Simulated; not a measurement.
# NaHg2: a listed cell, distorted in several ways

A set of self-consistent runs on NaHg2 under further strains and shifts, swapped elements, to map its energy surface near the listed cell.

Program: an electronic-structure code. Level of theory: DFT PBEsol, scalar-relativistic, plane waves, PAW. These are calculated values, not measurements.

1 further run of the same task is left out (set aside as unsound or not needed).

## 1. The system as given

The structure is hexagonal, space group P6/mmm (No. 191). The conventional cell has a = 5.029 Å, b = 5.029 Å, c = 3.230 Å, α = 90.00°, β = 90.00°, γ = 120.00°. Na (site symmetry 6/mmm) has 2 Na at 3.23 Å and 12 Hg at 3.32 Å as nearest neighbours. Hg (site symmetry -6m2) is surrounded by 5 Hg at 2.90 to 3.23 Å and 6 Na at 3.32 Å.

Coordinates:

```xyz
3
Lattice="5.0290 0.0000 0.0000 -2.5145 4.3552 0.0000 0.0000 0.0000 3.2304" Properties=species:S:1:pos:R:3 pbc="T T T"
Na   -2.5145    4.3552    0.0000
Hg    0.0000    2.9035    1.6152
Hg    2.5145    1.4518    1.6152
```

The structure comes from the Crystallography Open Database.

## 2. A change within a subgroup

What differs from the listed cell: strain xx, yy, zz, yz, xz, xy = -2.6, -2.4, -1.0, +0.0, +0.0, -0.2 %; atoms moved by 0.03 Å root mean square, at most 0.04 Å.

input.yaml reads:

```yaml
crystal:
  lattice:
    - [4.8985469995, -0.0095550986, 0.0]
    - [-2.4575484578, 4.2565816705, 0.0]
    - [0.0, 0.0, 3.198612864]
  atoms:
    - { symbol: Na, position: [-0.0096999898, -0.0048499949, 0.0] }
    - { symbol: Hg, position: [0.337405716, 0.6687028581, 0.5] }
    - { symbol: Hg, position: [0.6722942738, 0.3361471368, 0.5] }
basis:
  ecutwfc: 420
kpoints:
  mp_grid: { grid: [10, 10, 12] }
hamiltonian:
  xc: pbesol
scf:
  occupations: { method: gaussian, width: 0.1 }
output:
  forces: true
  stress: true
  eigenvalues: true
  populations: true
```

Standard output (excerpt; [...] marks lines left out):

```text
Warning: the atoms were moved onto the symmetric positions of the space group found under crystal.symmetry.tolerance 1.0e-5 (fractional; no operation is sought that the atoms, as they stand in a round, miss by more than twice it, and no atom is moved by as much as it), and the run uses [...]
Warning: RAYON_NUM_THREADS=1 ignored (pool sized by the plan → 1); use --threads N
[...]
Pseudopotentials: kind: paw
Pseudopotential: Na, paw, valence charge 9, recommended cutoff 420 eV (normal), Na.paw
Pseudopotential: Hg, paw, valence charge 20, recommended cutoff 420 eV (normal), Hg.paw
Functional definition: PBEsol
[...]
Crystal: 3 atoms, lattice volume = 66.619 Å³
Basis set: ecut = 420 eV, 1301 PW (Γ), exchange–correlation on 72×72×48 points (8 copies of the dense FFT grid, shifted against one another)
Bands: 30, of which v1, the nominal top of the filled ones, is band 25 counted from 1 (24 counted from 0)
Symmetry: 4 space group operations
Space group: Amm2 (ITA 38), of the structure as read, at distance tolerance 4.1e-5 Å
k-points: 217 of 1200 (time reversal used)
[...]
SCF iter   1: F=—  HF=-28812.663736 eV  |F-HF|=—  |Δ(HF+E_count)|=         —  Δρ=4.08e-3  dr2=1.21e-2  ethr=1.77e-3  ⟨swp⟩=5.9  Hψ=24877  notcnv=0
[...]
SCF iter   8: F=-28812.660564 eV  HF=-28812.660564 eV  |F-HF|=3.91e-9  |Δ(HF+E_count)|=   5.92e-8  Δρ=3.91e-6  dr2=1.23e-8  ethr=2.04e-10  ⟨swp⟩=7.6  Hψ=24085  notcnv=0
[...]
SCF converged after 8 iterations
Free energy (F): -28812.660564 eV
[...]
E sigma→0 (E₀):  -28812.658986 eV
Entropy (-TS):   -0.003156 eV (-1.052 meV/atom)
Fermi energy:    12.009906 eV
[...]
--- Forces (eV/Å), atoms counted from 1 ---
  atom   1  Na     0.09792037     0.05653435     0.00000000
  atom   2  Hg    -0.00570268    -0.00329244     0.00000000
  atom   3  Hg    -0.09222331    -0.05324515    -0.00000000
[...]
--- Stress (GPa, compression-positive) ---
        3.333997       0.189419       0.000000
        0.189419       3.115275       0.000000
        0.000000       0.000000       0.644079
  P = ⅓ Tr σ = 2.3645 GPa (23.645 kbar)
--- Band table (eV; the first three rows and the last of 217) ---
[...]
--- Löwdin populations: 3 sites ---
  site symbol       q [e]
     0     Na      8.9520
     1     Hg     19.6065
     2     Hg     19.6065
  spilling = 0.017041 (of n_electrons = 49.000000)
```

It took 53 s on 1 thread, shared host; peak memory 0.66 GiB.

Per atom:

| atom | Löwdin electrons |
| --- | --- |
| Na1 | 8.95 |
| Hg2 | 19.61 |
| Hg3 | 19.61 |

The Löwdin counts miss 0.84 of the 49 electrons, which the atomic orbitals do not span, so they are no charges.

Sizes of the forces (eV/Å): Na1 0.11, Hg2 0.01, Hg3 0.11.

## 3. A distortion that keeps the symmetry

The change: strain xx, yy, zz, yz, xz, xy = +1.4, +1.4, -0.1, +0.0, +0.0, +0.0 %.

input.yaml reads:

```yaml
crystal:
  lattice:
    - [5.1009139289, 0.0, 0.0]
    - [-2.5504569645, 4.417521045, 0.0]
    - [0.0, 0.0, 3.22813872]
  atoms:
    - { symbol: Na, position: [0.0, 0.0, 0.0] }
    - { symbol: Hg, position: [0.3333333333, 0.6666666667, 0.5] }
    - { symbol: Hg, position: [0.6666666667, 0.3333333333, 0.5] }
basis:
  ecutwfc: 420
kpoints:
  mp_grid: { grid: [9, 9, 12] }
hamiltonian:
  xc: pbesol
scf:
  occupations: { method: gaussian, width: 0.1 }
output:
  forces: true
  stress: true
  eigenvalues: true
```

Standard output (excerpt; [...] marks lines left out):

```text
Warning: RAYON_NUM_THREADS=1 ignored (pool sized by the plan → 1); use --threads N
[...]
[... 4 set-up lines as earlier in the session ...]
[...]
Crystal: 3 atoms, lattice volume = 72.741 Å³
Basis set: ecut = 420 eV, 1433 PW (Γ), exchange–correlation on 72×72×48 points (8 copies of the dense FFT grid, shifted against one another)
Bands: 30, of which v1, the nominal top of the filled ones, is band 25 counted from 1 (24 counted from 0)
Symmetry: 24 space group operations
Space group: P6/mmm (ITA 191), of the structure as read, at distance tolerance 4.2e-5 Å
k-points: 84 of 972
[...]
SCF iter   1: F=—  HF=-28812.693762 eV  |F-HF|=—  |Δ(HF+E_count)|=         —  Δρ=3.59e-3  dr2=1.06e-2  ethr=1.77e-3  ⟨swp⟩=5.9  Hψ=9599  notcnv=0
[...]
SCF iter   7: F=-28812.690812 eV  HF=-28812.690812 eV  |F-HF|=1.50e-9  |Δ(HF+E_count)|=   3.18e-9  Δρ=3.08e-6  dr2=6.08e-9  ethr=2.04e-10  ⟨swp⟩=4.0  Hψ=7942  notcnv=0
[...]
SCF converged after 7 iterations
Free energy (F): -28812.690812 eV
[...]
E sigma→0 (E₀):  -28812.689350 eV
Entropy (-TS):   -0.002923 eV (-0.974 meV/atom)
Fermi energy:    10.692357 eV
[...]
--- Forces (eV/Å), atoms counted from 1 ---
  atom   1  Na     0.00000000    -0.00000000     0.00000000
  atom   2  Hg    -0.00000000     0.00000000     0.00000000
  atom   3  Hg     0.00000000    -0.00000000    -0.00000000
[...]
--- Stress (GPa, compression-positive) ---
       -1.256690       0.000000       0.000000
        0.000000      -1.256690       0.000000
        0.000000       0.000000      -1.016846
  P = ⅓ Tr σ = -1.1767 GPa (-11.767 kbar)
--- Band table (eV; the first three rows and the last of 84) ---
[...]
```

Wall time 12 s (1 thread of an x86-64 CPU, shared host); peak memory 0.48 GiB.

## 4. A distortion that keeps the symmetry

The change: strain xx, yy, zz, yz, xz, xy = +3.3, +3.3, -5.7, +0.0, +0.0, +0.0 %.

Changes to input.yaml since step 3:

```diff
@@ -2,5 +2,5 @@
   lattice:
-    - [5.1009139289, 0.0, 0.0]
-    - [-2.5504569645, 4.417521045, 0.0]
-    - [0.0, 0.0, 3.22813872]
+    - [5.1936989649, 0.0, 0.0]
+    - [-2.5968494825, 4.4978752432, 0.0]
+    - [0.0, 0.0, 3.0454596]
   atoms:
@@ -12,3 +12,3 @@
 kpoints:
-  mp_grid: { grid: [9, 9, 12] }
+  mp_grid: { grid: [12, 12, 14] }
 hamiltonian:
@@ -21 +21,2 @@
   eigenvalues: true
+  populations: true
```

Standard output (excerpt; [...] marks lines left out):

```text
Warning: RAYON_NUM_THREADS=1 ignored (pool sized by the plan → 1); use --threads N
[...]
[... 4 set-up lines as earlier in the session ...]
[...]
Crystal: 3 atoms, lattice volume = 71.144 Å³
Basis set: ecut = 420 eV, 1361 PW (Γ), exchange–correlation on 72×72×48 points (8 copies of the dense FFT grid, shifted against one another)
Bands: 30, of which v1, the nominal top of the filled ones, is band 25 counted from 1 (24 counted from 0)
[... 1 set-up line as earlier in the session ...]
Space group: P6/mmm (ITA 191), of the structure as read, at distance tolerance 4.1e-5 Å
k-points: 152 of 2016
[...]
SCF iter   1: F=—  HF=-28812.662386 eV  |F-HF|=—  |Δ(HF+E_count)|=         —  Δρ=3.64e-3  dr2=1.02e-2  ethr=1.77e-3  ⟨swp⟩=5.9  Hψ=17367  notcnv=0
[...]
SCF iter   8: F=-28812.659493 eV  HF=-28812.659493 eV  |F-HF|=9.28e-10  |Δ(HF+E_count)|=   6.67e-8  Δρ=3.53e-6  dr2=9.49e-9  ethr=2.04e-10  ⟨swp⟩=8.0  Hψ=17153  notcnv=0
[...]
SCF converged after 8 iterations
Free energy (F): -28812.659493 eV
[...]
E sigma→0 (E₀):  -28812.657820 eV
Entropy (-TS):   -0.003344 eV (-1.115 meV/atom)
Fermi energy:    11.109489 eV
[...]
--- Forces (eV/Å), atoms counted from 1 ---
  atom   1  Na     0.00000000    -0.00000000     0.00000000
  atom   2  Hg    -0.00000000    -0.00000000     0.00000000
  atom   3  Hg     0.00000000     0.00000000    -0.00000000
[...]
--- Stress (GPa, compression-positive) ---
       -1.971293       0.000000       0.000000
        0.000000      -1.971293       0.000000
        0.000000       0.000000       1.506638
  P = ⅓ Tr σ = -0.8120 GPa (-8.120 kbar)
--- Band table (eV; the first three rows and the last of 152) ---
[...]
--- Löwdin populations: 3 sites ---
  site symbol       q [e]
     0     Na      8.9019
     1     Hg     19.6485
     2     Hg     19.6485
  spilling = 0.016350 (of n_electrons = 49.000000)
```

Run time: 22 s. Hardware: 1 thread of an x86-64 CPU, shared host; peak memory 0.55 GiB.

Per atom:

| atom | Löwdin electrons |
| --- | --- |
| Na1 | 8.90 |
| Hg2 | 19.65 |
| Hg3 | 19.65 |

The Löwdin counts miss 0.80 of the 49 electrons, which the atomic orbitals do not span, so they are no charges.

## 5. One element swapped, cell strained: Na → Cs, first probe

What differs from the listed cell: Cs takes all sites of Na, and lengths are scaled by 1.109 as a first guess of the size; strain xx, yy, zz, yz, xz, xy = -1.1, -1.1, -1.1, +0.0, +0.0, +0.0 %.

input.yaml reads:

```yaml
crystal:
  lattice:
    - [5.5167303922, 0.0, 0.0]
    - [-2.7583651961, 4.7776286655, 0.0]
    - [0.0, 0.0, 3.5436962722]
  atoms:
    - { symbol: Cs, position: [0.0, 0.0, 0.0] }
    - { symbol: Hg, position: [0.3333333333, 0.6666666667, 0.5] }
    - { symbol: Hg, position: [0.6666666667, 0.3333333333, 0.5] }
basis:
  ecutwfc: 420
kpoints:
  mp_grid: { grid: [6, 6, 6] }
hamiltonian:
  xc: pbesol
scf:
  occupations: { method: gaussian, width: 0.1 }
output:
  forces: true
  stress: true
  eigenvalues: true
```

Standard output (excerpt; [...] marks lines left out):

```text
[...]
SCF converged after 6 iterations
Free energy (F): -32922.315327 eV
[...]
E sigma→0 (E₀):  -32922.307517 eV
Entropy (-TS):   -0.015621 eV (-5.207 meV/atom)
Fermi energy:    11.220696 eV
[...]
--- Forces (eV/Å), atoms counted from 1 ---
  atom   1  Cs     0.00000000     0.00000000     0.00000000
  atom   2  Hg     0.00000000     0.00000000    -0.00000000
  atom   3  Hg     0.00000000    -0.00000000     0.00000000
[...]
--- Stress (GPa, compression-positive) ---
        1.861036      -0.000000       0.000000
       -0.000000       1.861036       0.000000
        0.000000       0.000000       1.647302
  P = ⅓ Tr σ = 1.7898 GPa (17.898 kbar)
--- Band table (eV; the first three rows and the last of 28) ---
[...]
```

Run time: 5.9 s. Hardware: 1 thread of an x86-64 CPU, shared host; peak memory 0.44 GiB.

## 6. One element swapped, cell strained: Na → Cs

Changes to input.yaml since step 5:

```diff
@@ -12,3 +12,3 @@
 kpoints:
-  mp_grid: { grid: [6, 6, 6] }
+  mp_grid: { grid: [9, 9, 12] }
 hamiltonian:
@@ -21 +21,2 @@
   eigenvalues: true
+  populations: true
```

Standard output (excerpt; [...] marks lines left out):

```text
Warning: RAYON_NUM_THREADS=1 ignored (pool sized by the plan → 1); use --threads N
[...]
[... 1 set-up line as earlier in the session ...]
Pseudopotential: Cs, paw, valence charge 9, recommended cutoff 420 eV (normal), Cs.paw
[... 2 set-up lines as earlier in the session ...]
[...]
Crystal: 3 atoms, lattice volume = 93.401 Å³
Basis set: ecut = 420 eV, 1769 PW (Γ), exchange–correlation on 80×80×48 points (8 copies of the dense FFT grid, shifted against one another)
Bands: 30, of which v1, the nominal top of the filled ones, is band 25 counted from 1 (24 counted from 0)
[... 1 set-up line as earlier in the session ...]
Space group: P6/mmm (ITA 191), of the structure as read, at distance tolerance 4.5e-5 Å
k-points: 84 of 972
[...]
SCF iter   1: F=—  HF=-32922.315457 eV  |F-HF|=—  |Δ(HF+E_count)|=         —  Δρ=2.26e-3  dr2=6.52e-3  ethr=1.77e-3  ⟨swp⟩=6.6  Hψ=10369  notcnv=0
[...]
SCF iter   7: F=-32922.315037 eV  HF=-32922.315037 eV  |F-HF|=1.38e-8  |Δ(HF+E_count)|=   3.47e-8  Δρ=3.57e-6  dr2=3.05e-8  ethr=2.04e-10  ⟨swp⟩=7.1  Hψ=10192  notcnv=0
[...]
SCF converged after 7 iterations
Free energy (F): -32922.315037 eV
[...]
E sigma→0 (E₀):  -32922.307337 eV
Entropy (-TS):   -0.015400 eV (-5.133 meV/atom)
Fermi energy:    11.213739 eV
[...]
--- Forces (eV/Å), atoms counted from 1 ---
  atom   1  Cs     0.00000000     0.00000000     0.00000000
  atom   2  Hg     0.00000000     0.00000000    -0.00000000
  atom   3  Hg     0.00000000    -0.00000000     0.00000000
[...]
--- Stress (GPa, compression-positive) ---
        1.723372      -0.000000      -0.000000
       -0.000000       1.723372       0.000000
       -0.000000       0.000000       1.933465
  P = ⅓ Tr σ = 1.7934 GPa (17.934 kbar)
--- Band table (eV; the first three rows and the last of 84) ---
[...]
--- Löwdin populations: 3 sites ---
  site symbol       q [e]
     0     Cs      8.8351
     1     Hg     19.7186
     2     Hg     19.7186
  spilling = 0.014850 (of n_electrons = 49.000000)
```

It took 19 s on 1 thread of an x86-64 CPU, shared host; peak memory 0.52 GiB.

By site:

| atom | Löwdin electrons |
| --- | --- |
| Cs1 | 8.84 |
| Hg2 | 19.72 |
| Hg3 | 19.72 |

The Löwdin counts miss 0.73 of the 49 electrons, which the atomic orbitals do not span, so they are no charges.

## 7. One element swapped, cell strained: Na → Cs, first probe

Against the listed cell: Cs takes all sites of Na, and lengths are scaled by 1.109 as a first guess of the size; strain xx, yy, zz, yz, xz, xy = +4.4, +4.4, +4.4, +0.0, +0.0, +0.0 %.

input.yaml reads:

```yaml
crystal:
  lattice:
    - [5.8237079908, 0.0, 0.0]
    - [-2.9118539954, 5.0434790643, 0.0]
    - [0.0, 0.0, 3.7408846962]
  atoms:
    - { symbol: Cs, position: [0.0, 0.0, 0.0] }
    - { symbol: Hg, position: [0.3333333333, 0.6666666667, 0.5] }
    - { symbol: Hg, position: [0.6666666667, 0.3333333333, 0.5] }
basis:
  ecutwfc: 420
kpoints:
  mp_grid: { grid: [6, 6, 6] }
hamiltonian:
  xc: pbesol
scf:
  occupations: { method: gaussian, width: 0.1 }
output:
  forces: true
  stress: true
  eigenvalues: true
```

Standard output (excerpt; [...] marks lines left out):

```text
Warning: RAYON_NUM_THREADS=1 ignored (pool sized by the plan → 1); use --threads N
[...]
[... 4 set-up lines as earlier in the session ...]
[...]
Crystal: 3 atoms, lattice volume = 109.876 Å³
Basis set: ecut = 420 eV, 2149 PW (Γ), exchange–correlation on 80×80×54 points (8 copies of the dense FFT grid, shifted against one another)
Bands: 30, of which v1, the nominal top of the filled ones, is band 25 counted from 1 (24 counted from 0)
[... 1 set-up line as earlier in the session ...]
Space group: P6/mmm (ITA 191), of the structure as read, at distance tolerance 4.8e-5 Å
k-points: 28 of 216
[...]
SCF iter   1: F=—  HF=-32922.339880 eV  |F-HF|=—  |Δ(HF+E_count)|=         —  Δρ=2.01e-3  dr2=6.45e-3  ethr=1.77e-3  ⟨swp⟩=6.7  Hψ=3506  notcnv=0
[...]
SCF iter   7: F=-32922.339566 eV  HF=-32922.339566 eV  |F-HF|=9.31e-10  |Δ(HF+E_count)|=   1.91e-7  Δρ=5.51e-6  dr2=6.89e-8  ethr=2.04e-10  ⟨swp⟩=6.3  Hψ=3964  notcnv=0
[...]
SCF converged after 7 iterations
Free energy (F): -32922.339566 eV
[...]
E sigma→0 (E₀):  -32922.332023 eV
Entropy (-TS):   -0.015086 eV (-5.029 meV/atom)
Fermi energy:    9.225981 eV
[...]
--- Forces (eV/Å), atoms counted from 1 ---
  atom   1  Cs    -0.00000000     0.00000000     0.00000000
  atom   2  Hg     0.00000000     0.00000000    -0.00000000
  atom   3  Hg     0.00000000    -0.00000000     0.00000000
[...]
--- Stress (GPa, compression-positive) ---
       -1.241732      -0.000000      -0.000000
       -0.000000      -1.241732      -0.000000
       -0.000000      -0.000000      -0.178431
  P = ⅓ Tr σ = -0.8873 GPa (-8.873 kbar)
--- Band table (eV; the first three rows and the last of 28) ---
[...]
```

It took 7.3 s on 1 thread of an x86-64 CPU, shared host; peak memory 0.46 GiB.

## 8. Substitution of an element, cell strained: Na → Cs

Changes to input.yaml since step 7:

```diff
@@ -12,3 +12,3 @@
 kpoints:
-  mp_grid: { grid: [6, 6, 6] }
+  mp_grid: { grid: [9, 9, 12] }
 hamiltonian:
```

Standard output (excerpt; [...] marks lines left out):

```text
Warning: RAYON_NUM_THREADS=1 ignored (pool sized by the plan → 1); use --threads N
[...]
[... 4 set-up lines as earlier in the session ...]
[...]
Crystal: 3 atoms, lattice volume = 109.876 Å³
Basis set: ecut = 420 eV, 2149 PW (Γ), exchange–correlation on 80×80×54 points (8 copies of the dense FFT grid, shifted against one another)
Bands: 30, of which v1, the nominal top of the filled ones, is band 25 counted from 1 (24 counted from 0)
[... 2 set-up lines as earlier in the session ...]
k-points: 84 of 972
[...]
SCF iter   1: F=—  HF=-32922.341775 eV  |F-HF|=—  |Δ(HF+E_count)|=         —  Δρ=1.99e-3  dr2=6.42e-3  ethr=1.77e-3  ⟨swp⟩=6.6  Hψ=10493  notcnv=0
[...]
SCF iter   7: F=-32922.341467 eV  HF=-32922.341467 eV  |F-HF|=8.82e-9  |Δ(HF+E_count)|=   2.42e-7  Δρ=5.94e-6  dr2=7.53e-8  ethr=2.04e-10  ⟨swp⟩=6.6  Hψ=12046  notcnv=0
[...]
SCF converged after 7 iterations
Free energy (F): -32922.341467 eV
[...]
E sigma→0 (E₀):  -32922.335076 eV
Entropy (-TS):   -0.012781 eV (-4.260 meV/atom)
Fermi energy:    9.182388 eV
[...]
--- Forces (eV/Å), atoms counted from 1 ---
  atom   1  Cs    -0.00000000    -0.00000000     0.00000000
  atom   2  Hg    -0.00000000     0.00000000    -0.00000000
  atom   3  Hg     0.00000000    -0.00000000     0.00000000
[...]
--- Stress (GPa, compression-positive) ---
       -1.257500      -0.000000       0.000000
        0.000000      -1.257500      -0.000000
        0.000000      -0.000000      -0.001204
  P = ⅓ Tr σ = -0.8387 GPa (-8.387 kbar)
--- Band table (eV; the first three rows and the last of 84) ---
[...]
```

Wall time 21 s (1 thread of an x86-64 CPU, shared host); peak memory 0.55 GiB.

## 9. Results

| step | case | energy (meV/atom) | pressure (GPa) | largest force (eV/Å) | gap on the mesh (eV) |
| --- | --- | --- | --- | --- | --- |
| 2 | a change within a subgroup | +0.0 | 2.4 | 0.11 | 0.00 |
| 3 | a distortion that keeps the symmetry | -10.1* | -1.2 | 0.00 | 0.00 |
| 4 | a distortion that keeps the symmetry | +0.4* | -0.8 | 0.00 | 0.00 |
| 6 | one element swapped, cell strained: Na → Cs | n/a | 1.8 | 0.00 | 0.00 |
| 8 | substitution of an element, cell strained: Na → Cs | n/a | -0.8 | 0.00 | 0.00 |

Energies are counted from step 2, with the smearing taken to zero; a star marks another k mesh, which can shift energies by itself, so starred rows don't rank against the others. Other atoms or functionals have another zero of energy (n/a). A gap of 0.00 means none on the mesh at this level.

In words: Among the distorted cells of the listed formula and level the largest force, 0.11 eV/Å, acts on Na1 in step 2. The distorted cells of the listed formula and level show no gap on the mesh. Spin-orbit coupling is left out for Hg.
